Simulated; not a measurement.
# Si2Ru: the effect of functional

Crystal: Si2Ru.

```xyz
3
Lattice="0.0000 2.8970 2.8970 2.8970 0.0000 2.8970 2.8970 2.8970 0.0000" Properties=species:S:1:pos:R:3 pbc="T T T"
Ru    0.0000    0.0000    0.0000
Si    4.3455    4.3455    4.3455
Si    1.4485    1.4485    1.4485
```

The cell comes from a database or a generator and needn't be the stable form of this composition.

The cell isn't the ideal one: volume scaled by 1.06.

Alike in all runs:

```yaml
Program: an electronic-structure code
Task: single point
Potentials_or_basis: built-in PAW
k_mesh: 8 × 8 × 8
Occupations: fermi-dirac, width 0.05 eV
Spin: no spin polarisation
```

| functional | cutoff | pressure (GPa) |
| --- | --- | --- |
| LDA | 420 eV (not typed: the program's choice for these potentials) | ? |
| PBEsol | 420 eV (not typed: the program's choice for these potentials) | -12.7 |
| r2SCAN | 500 eV (not typed: the program's choice for these potentials) | -12.6 |

Task: What does the run with functional LDA give?

Result: Pressure -15.1 GPa.

Caveats: the PAW data sets come from PBE, with cores solved anew for the run's functional, which leaves a small shift of forces and pressure.

Wall time of the runs with 3 atoms in the input: PBEsol single point, 1.3 s; LDA single point, 1.8 s; r2SCAN single point, 4.2 s. They ran on one thread of Intel Xeon at 2.3 GHz. This isn't a like-for-like benchmark. The hosts were shared with other jobs. The program was a development build.
